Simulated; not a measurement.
This script for a check of forces and pressure against finite differences of K3Rb (distorted cell) with the program's Python interface holds a mistake.

Script `fdcheck.py`:
```python
"""Forces and pressure of K3Rb against finite differences of the energy with displaced atoms."""

import dft as az
import numpy as np

vectors0 = np.array([
    [-0.06923, 5.44822, 5.58886],
    [5.36483, 0.04059, 5.47904],
    [5.49853, 5.47209, -0.0931],
])
sites = [
    ("K", (0.2444, 0.25478, 0.24603)),
    ("K", (0.74478, 0.75814, 0.75537)),
    ("K", (0.50156, 0.49923, 0.49325)),
    ("Rb", (0.99715, 0.99823, 0.00943)),
]


def build(cell):
    crystal = az.Crystal(lattice=az.Lattice(cell))
    for symbol, position in sites:
        crystal = crystal.atom(symbol, position)
    return crystal


def main() -> None:
    def solve(crystal):
        return (
            crystal.calculation()
            .functional("lda")
            .occupations("fermi_dirac")
            .basis(540, xc_grid=2)
            .kpoints(3, 3, 3)
            .scf(tolerance=1e-09)
            .forces()
            .stress()
            .run(threads=1)
        ).report


    centre = solve(build(vectors0))
    start = build(vectors0)
    # central difference: F = -(E(+h) - E(-h)) / 2h
    print(f"force on atom 1 along y: analytic {centre['forces_ev_ang'][1][1]:.4f} eV/A")
    for h in (0.005, 0.02):
        shift = np.eye(3)[1] * h @ np.linalg.inv(vectors0)
        plus, minus = (solve(start.move(1, to=np.array(sites[1][1]) + sign * shift))["lagrangian_ev"] for sign in (1, -1))
        print(f"  step {h} A: numerical {-(plus - minus) / (2 * h):.4f} eV/A")
    # P = -dF/dV; the difference feels the change of the plane-wave count with the cell
    volume = abs(np.linalg.det(vectors0))
    larger, smaller = (solve(build(vectors0 * (1 + sign * 0.005) ** (1 / 3)))["lagrangian_ev"] for sign in (1, -1))
    numerical = -(larger - smaller) / (0.01 * volume) * 160.21766
    print(f"pressure: analytic {np.trace(centre['stress_gpa']) / 3:.3f}, numerical {numerical:.3f} GPa")


if __name__ == "__main__":
    main()
```

```console
$ python fdcheck.py
Traceback (most recent call last):
  File "fdcheck.py", line 57, in <module>
    main()
    ~~~~^^
  File "fdcheck.py", line 41, in main
    centre = solve(build(vectors0))
                   ~~~~~^^^^^^^^^^
  File "fdcheck.py", line 20, in build
    crystal = az.Crystal(lattice=az.Lattice(cell))
                                 ~~~~~~~~~~^^^^^^
TypeError: Lattice.__init__() takes 1 positional argument but 2 were given
```

Find the fault and give the corrected script.

The fault: a lattice is made by Lattice.of, not by the class itself. The change:

```diff
--- before
+++ after
@@ -19,3 +19,3 @@
 def build(cell):
-    crystal = az.Crystal(lattice=az.Lattice(cell))
+    crystal = az.Crystal(lattice=az.Lattice.of(cell))
     for symbol, position in sites:
```

After the fix:

`python fdcheck.py` gives:
```text
DeckWarning: output.stress: scf.convergence.dr2_threshold = 1e-9 eV is looser than the 4e-10 eV advised for a printed stress (1e-10 eV for each atom of the cell: 4). What an SCF threshold leaves in a stress goes as its square root, and in the free energy as the threshold itself, and one threshold admits the most on a [...]
force on atom 1 along y: analytic -0.0024 eV/A
  step 0.005 A: numerical -0.0024 eV/A
  step 0.02 A: numerical -0.0024 eV/A
pressure: analytic -0.579, numerical -0.579 GPa
```
(Warnings from the package without file and line, shortened.)

Reading the output:
- Pressure is positive in compression.
- The cell is a database structure, distorted on purpose.
- The central difference errs as the square of the step, so the shorter step is the fairer test; what remains comes from the finite grid and the SCF threshold.
- Hardware and time: 2.9 min on 1 thread of Arm Neoverse N1, on a shared host, peak memory 0.57 GiB.
